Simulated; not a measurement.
**CH6BNOSi: a spread of methods and bases**

Aim: run CH6BNOSi under a spread of inputs, and see what each costs and gives.

Method: the settings change from run to run; program: unnamed code, Gaussian basis.

**1. The molecule**

The geometry comes from an earlier relaxation with PBE0-D4 in a triple-zeta def2 set; it is a stationary point, not always the lowest conformer.

SMILES `BO/C=N\[SiH3]`, 11 atoms, charge 0, spin multiplicity 1.

Atoms are counted from 1 here; the program's logs count them from 0.

Bond lengths: B1–O2 1.358 Å, B1–H6 1.199 Å, B1–H7 1.192 Å, O2–C3 1.378 Å, C3–N4 1.241 Å, C3–H8 1.095 Å, N4–Si5 1.747 Å, Si5–H9 1.487 Å, Si5–H10 1.481 Å, Si5–H11 1.486 Å. Angles: O2–B1–H6 119.6°, O2–B1–H7 116.7°, H6–B1–H7 123.7°, B1–O2–C3 121.3°, O2–C3–N4 123.7°, O2–C3–H8 112.4°, N4–C3–H8 123.8°, C3–N4–Si5 125.7°, N4–Si5–H9 110.8°, N4–Si5–H10 107.4°, N4–Si5–H11 110.7°, H9–Si5–H10 109.1°, H9–Si5–H11 109.6°, H10–Si5–H11 109.1°.

**2. revPBE/cc-pVTZ-DK**

This run has charge -1, multiplicity 2, atoms shaken by 0.08 Å, the search for lower states set to off.

Contents of in.yaml:

```yaml
crystal:
  periodic: [false, false, false]
  atoms:
    - {symbol: B, position_ang: [-2.153407, 0.636005, 0.906578]}
    - {symbol: O, position_ang: [-0.755588, 0.314970, 0.479092]}
    - {symbol: C, position_ang: [-0.597573, -0.572088, -0.589427]}
    - {symbol: N, position_ang: [0.506527, -0.863531, -0.873658]}
    - {symbol: Si, position_ang: [2.103311, -0.257711, -0.497807]}
    - {symbol: H, position_ang: [-2.955399, 0.421546, 0.517463]}
    - {symbol: H, position_ang: [-2.184093, 1.593377, 1.905588]}
    - {symbol: H, position_ang: [-1.561828, -0.910709, -0.927473]}
    - {symbol: H, position_ang: [2.367374, -0.515819, 1.107012]}
    - {symbol: H, position_ang: [3.037927, -1.004130, -1.187974]}
    - {symbol: H, position_ang: [1.970136, 1.170464, -0.585823]}
basis:
  gaussian: {orbitals: cc-pVTZ-DK}
total_charge: -1
magnetization: {spin_polarized: true, initial_magnetization: 1}
hamiltonian: {xc: {name: revPBE}}
scf: {lower_state_search: off}
output: {forces: true}
```

The run is started by

```sh
> dft run in.yaml --threads 4 --pin off --events-out ev --progress --plain --max-ram 10444MiB
```

What it wrote (excerpt; [...] marks lines left out):

```text
Functional definition: revPBE
  name "revPBE"
  cite "Zhang & Yang, Phys. Rev. Lett. 80, 890 (1998) doi:10.1103/PhysRevLett.80.890"
  cite "Perdew, Burke & Ernzerhof, Phys. Rev. Lett. 77, 3865 (1996) doi:10.1103/PhysRevLett.77.3865"
[...]
1352 factors; their error is unknown
[...]
mean field -13241.29122581 eV, -486.6084772788 hartree, gradient 6.0e-6 eV, S^2 0.755176; 0 other end points of the search recorded, 0 dependent functions left out
[...]
reference -13241.29128635 eV, -486.6084795036 hartree; 24, 23 occupied and 214, 215 virtual orbitals, 1352 factors
Total energy: -13241.29128635 eV, -486.6084795036 hartree
Relativity: scalar
Atom 0 at    -2.153407     0.636005     0.906578 Å, force    13.090955     5.350141     8.132672 eV/Å
Atom 1 at    -0.755588     0.314970     0.479092 Å, force    -2.808374     0.056924    -0.189917 eV/Å
Atom 2 at    -0.597573    -0.572088    -0.589427 Å, force    -5.968054     3.749036     4.591501 eV/Å
Atom 3 at     0.506527    -0.863531    -0.873658 Å, force     8.999908    -3.379680    -4.049433 eV/Å
Atom 4 at     2.103311    -0.257711    -0.497807 Å, force    -3.583341    -0.630148     3.271987 eV/Å
Atom 5 at    -2.955399     0.421546     0.517463 Å, force   -12.001605    -3.727693    -6.488294 eV/Å
Atom 6 at    -2.184093     1.593377     1.905588 Å, force     0.181276    -1.475594    -1.497448 eV/Å
Atom 7 at    -1.561828    -0.910709    -0.927473 Å, force    -0.654263    -0.576308    -0.723379 eV/Å
Atom 8 at     2.367374    -0.515819     1.107012 Å, force     0.190114     0.241357    -1.302812 eV/Å
Atom 9 at     3.037927    -1.004130    -1.187974 Å, force     1.936003    -1.056666    -1.423206 eV/Å
Atom 10 at     1.970136     1.170464    -0.585823 Å, force     0.617381     1.448631    -0.321670 eV/Å
Dipole moment:     0.999274    -0.431527    -0.821258 e Å
Checks for a lower state left out: stability, starts, cluster_reference, orbital_swaps, neighbouring_geometries, increment
```

It took 2.5 s on 4 threads of Arm Neoverse V2, shared host; peak memory 0.43 GiB.

Largest force 16.314 eV/Å, ⟨S²⟩ 0.755.

**3. HSE06/6-31G**

Set apart from the defaults: multiplicity 3.

Contents of in.yaml:

```yaml
crystal:
  periodic: [false, false, false]
  atoms:
    - {symbol: B, position_ang: [-2.020113, 0.679086, 0.949728]}
    - {symbol: O, position_ang: [-0.779476, 0.374860, 0.488770]}
    - {symbol: C, position_ang: [-0.596836, -0.541869, -0.523594]}
    - {symbol: N, position_ang: [0.515458, -0.857115, -0.975857]}
    - {symbol: Si, position_ang: [2.051084, -0.221915, -0.437539]}
    - {symbol: H, position_ang: [-2.977920, 0.142295, 0.468719]}
    - {symbol: H, position_ang: [-2.083123, 1.483120, 1.826971]}
    - {symbol: H, position_ang: [-1.542410, -0.959954, -0.883833]}
    - {symbol: H, position_ang: [2.271279, -0.521060, 1.001853]}
    - {symbol: H, position_ang: [3.109330, -0.881012, -1.237727]}
    - {symbol: H, position_ang: [2.118127, 1.246764, -0.656993]}
basis:
  gaussian: {orbitals: 6-31G}
magnetization: {spin_polarized: true, initial_magnetization: 2}
hamiltonian: {xc: {name: HSE06}}
```

The command is unchanged.

What it wrote (excerpt; [...] marks lines left out):

```text
Functional definition: HSE06
  name "HSE06"
  cite "Heyd, Scuseria & Ernzerhof, J. Chem. Phys. 118, 8207 (2003) doi:10.1063/1.1564060"
  cite "Krukau, Vydrov, Izmaylov & Scuseria, J. Chem. Phys. 125, 224106 (2006) doi:10.1063/1.2404663"
  cite "Heyd & Scuseria, J. Chem. Phys. 120, 7274 (2004) doi:10.1063/1.1668634"
  cite "Ernzerhof & Perdew, J. Chem. Phys. 109, 3313 (1998) doi:10.1063/1.476928"
  cite "Perdew, Burke & Ernzerhof, Phys. Rev. Lett. 77, 3865 (1996) doi:10.1103/PhysRevLett.77.3865"
  parent pbe
[...]
  # The whole range is PBE's own exchange, as in plane waves. The composition of these papers is wPBEh.
[...]
792 factors; integrals over basis functions are off by at most 2.2e-4 eV
120 factors; integrals over basis functions are off by at most 3.5e-7 eV
[...]
mean field -13208.17150405 eV, -485.3913499536 hartree, gradient 4.6e-5 eV, S^2 2.007868; 2 other end points of the search recorded, 0 dependent functions left out
reference -13208.17154303 eV, -485.3913513860 hartree; 24, 22 occupied and 37, 39 virtual orbitals, 792 factors
Total energy: -13208.17154303 eV, -485.3913513860 hartree
```

It took 1.6 s on 4 threads of Arm Neoverse V2, shared host; peak memory 0.43 GiB.

⟨S²⟩ 2.008.

**4. BHLYP/cc-pVTZ-DK**

This run has unrestricted orbitals, coordinates scaled by 1.05, a point charge of -1.00 e beside it, D3(BJ) with three-body dispersion.

Contents of in.yaml:

```yaml
crystal:
  periodic: [false, false, false]
  atoms:
    - {symbol: B, position_ang: [-2.121118, 0.713041, 0.997215]}
    - {symbol: O, position_ang: [-0.818450, 0.393603, 0.513208]}
    - {symbol: C, position_ang: [-0.626678, -0.568963, -0.549773]}
    - {symbol: N, position_ang: [0.541231, -0.899971, -1.024650]}
    - {symbol: Si, position_ang: [2.153638, -0.233011, -0.459416]}
    - {symbol: H, position_ang: [-3.126816, 0.149410, 0.492155]}
    - {symbol: H, position_ang: [-2.187280, 1.557276, 1.918319]}
    - {symbol: H, position_ang: [-1.619530, -1.007952, -0.928025]}
    - {symbol: H, position_ang: [2.384843, -0.547113, 1.051946]}
    - {symbol: H, position_ang: [3.264797, -0.925062, -1.299614]}
    - {symbol: H, position_ang: [2.224033, 1.309102, -0.689843]}
basis:
  gaussian: {orbitals: cc-pVTZ-DK, point_charges: [{charge: -1.00, position_ang: [8.128, -0.190, 0.248]}]}
magnetization: {spin_polarized: true, initial_magnetization: 0}
hamiltonian: {xc: {name: BHLYP}, dispersion: d3bjatm}
```

The command is unchanged.

What it wrote:

```text
Functional definition: BHLYP
  name "BHLYP"
  cite "Becke, J. Chem. Phys. 98, 1372 (1993) doi:10.1063/1.464304"
  cite "Becke, Phys. Rev. A 38, 3098 (1988) doi:10.1103/PhysRevA.38.3098"
  cite "Lee, Yang & Parr, Phys. Rev. B 37, 785 (1988) doi:10.1103/PhysRevB.37.785"
  parameter a = 0.5
  exchange = (1 - a)*b88_x + a*exact_x
  correlation = lyp_c
1495 factors; their error is unknown
mean field evaluation 1: about -13239.7161 eV, gradient 3.4e1 eV
mean field evaluation 2: about -13237.1625 eV, gradient 4.2e1 eV
mean field evaluation 4: about -13243.9935 eV, gradient 2.6e0 eV
mean field evaluation 8: about -13244.0217 eV, gradient 7.4e-2 eV
mean field evaluation 16: about -13244.1151 eV, gradient 4.0e-5 eV
mean field -13244.11507853 eV, -486.7122519525 hartree, gradient 9.3e-6 eV, S^2 0.000000; 0 other end points of the search recorded, 0 dependent functions left out
reference -13244.11528659 eV, -486.7122595983 hartree; 23, 23 occupied and 215, 215 virtual orbitals, 1495 factors
Total energy: -13244.39597482 eV, -486.7225747007 hartree
Relativity: scalar
```

Run time: 4.1 s. Hardware: 4 threads of Arm Neoverse V2, shared host; peak memory 0.77 GiB.

⟨S²⟩ 0.000.

**5. revPBE0/def2-SVPD**

This run has D3(BJ) dispersion.

Contents of in.yaml:

```yaml
crystal:
  periodic: [false, false, false]
  atoms:
    - {symbol: B, position_ang: [-2.020113, 0.679086, 0.949728]}
    - {symbol: O, position_ang: [-0.779476, 0.374860, 0.488770]}
    - {symbol: C, position_ang: [-0.596836, -0.541869, -0.523594]}
    - {symbol: N, position_ang: [0.515458, -0.857115, -0.975857]}
    - {symbol: Si, position_ang: [2.051084, -0.221915, -0.437539]}
    - {symbol: H, position_ang: [-2.977920, 0.142295, 0.468719]}
    - {symbol: H, position_ang: [-2.083123, 1.483120, 1.826971]}
    - {symbol: H, position_ang: [-1.542410, -0.959954, -0.883833]}
    - {symbol: H, position_ang: [2.271279, -0.521060, 1.001853]}
    - {symbol: H, position_ang: [3.109330, -0.881012, -1.237727]}
    - {symbol: H, position_ang: [2.118127, 1.246764, -0.656993]}
basis:
  gaussian: {orbitals: def2-SVPD}
hamiltonian: {xc: {name: revPBE0}, dispersion: d3bj}
output: {forces: true}
```

The command is unchanged.

What it wrote (excerpt; [...] marks lines left out):

```text
Functional definition: revPBE0
  name "revPBE0"
  cite "Zhang & Yang, Phys. Rev. Lett. 80, 890 (1998) doi:10.1103/PhysRevLett.80.890"
  cite "Adamo & Barone, J. Chem. Phys. 110, 6158 (1999) doi:10.1063/1.478522"
  cite "Perdew, Burke & Ernzerhof, Phys. Rev. Lett. 77, 3865 (1996) doi:10.1103/PhysRevLett.77.3865"
[...]
1317 factors; their error is unknown
[...]
mean field -13216.00463915 eV, -485.6792123590 hartree, gradient 5.8e-5 eV, S^2 0.000000; 0 other end points of the search recorded, 0 dependent functions left out
[...]
reference -13216.00468999 eV, -485.6792142273 hartree; 23, 23 occupied and 132, 132 virtual orbitals, 1317 factors
Total energy: -13216.46720156 eV, -485.6962112141 hartree
Atom 0 at    -2.020113     0.679086     0.949728 Å, force     0.009059     0.039615     0.035034 eV/Å
Atom 1 at    -0.779476     0.374860     0.488770 Å, force     0.131618    -0.011271    -0.022029 eV/Å
Atom 2 at    -0.596836    -0.541869    -0.523594 Å, force    -0.358772     0.133910     0.178477 eV/Å
Atom 3 at     0.515458    -0.857115    -0.975857 Å, force     0.139012    -0.299093    -0.336649 eV/Å
Atom 4 at     2.051084    -0.221915    -0.437539 Å, force     0.405820     0.124266     0.093280 eV/Å
Atom 5 at    -2.977920     0.142295     0.468719 Å, force    -0.176712    -0.092405    -0.080008 eV/Å
Atom 6 at    -2.083123     1.483120     1.826971 Å, force    -0.034775     0.162219     0.181687 eV/Å
Atom 7 at    -1.542410    -0.959954    -0.883833 Å, force    -0.220566    -0.100769    -0.086781 eV/Å
Atom 8 at     2.271279    -0.521060     1.001853 Å, force     0.007105    -0.027777     0.127828 eV/Å
Atom 9 at     3.109330    -0.881012    -1.237727 Å, force     0.104580    -0.058758    -0.071850 eV/Å
Atom 10 at     2.118127     1.246764    -0.656993 Å, force    -0.006369     0.130061    -0.018991 eV/Å
Dipole moment:    -0.271905     0.056028     0.088665 e Å
```

Wall time 1.8 s (4 threads of Arm Neoverse V2, shared host); peak memory 0.43 GiB.

Largest force 0.471 eV/Å, dipole 1.40 D.

[end of part 1 of 2]
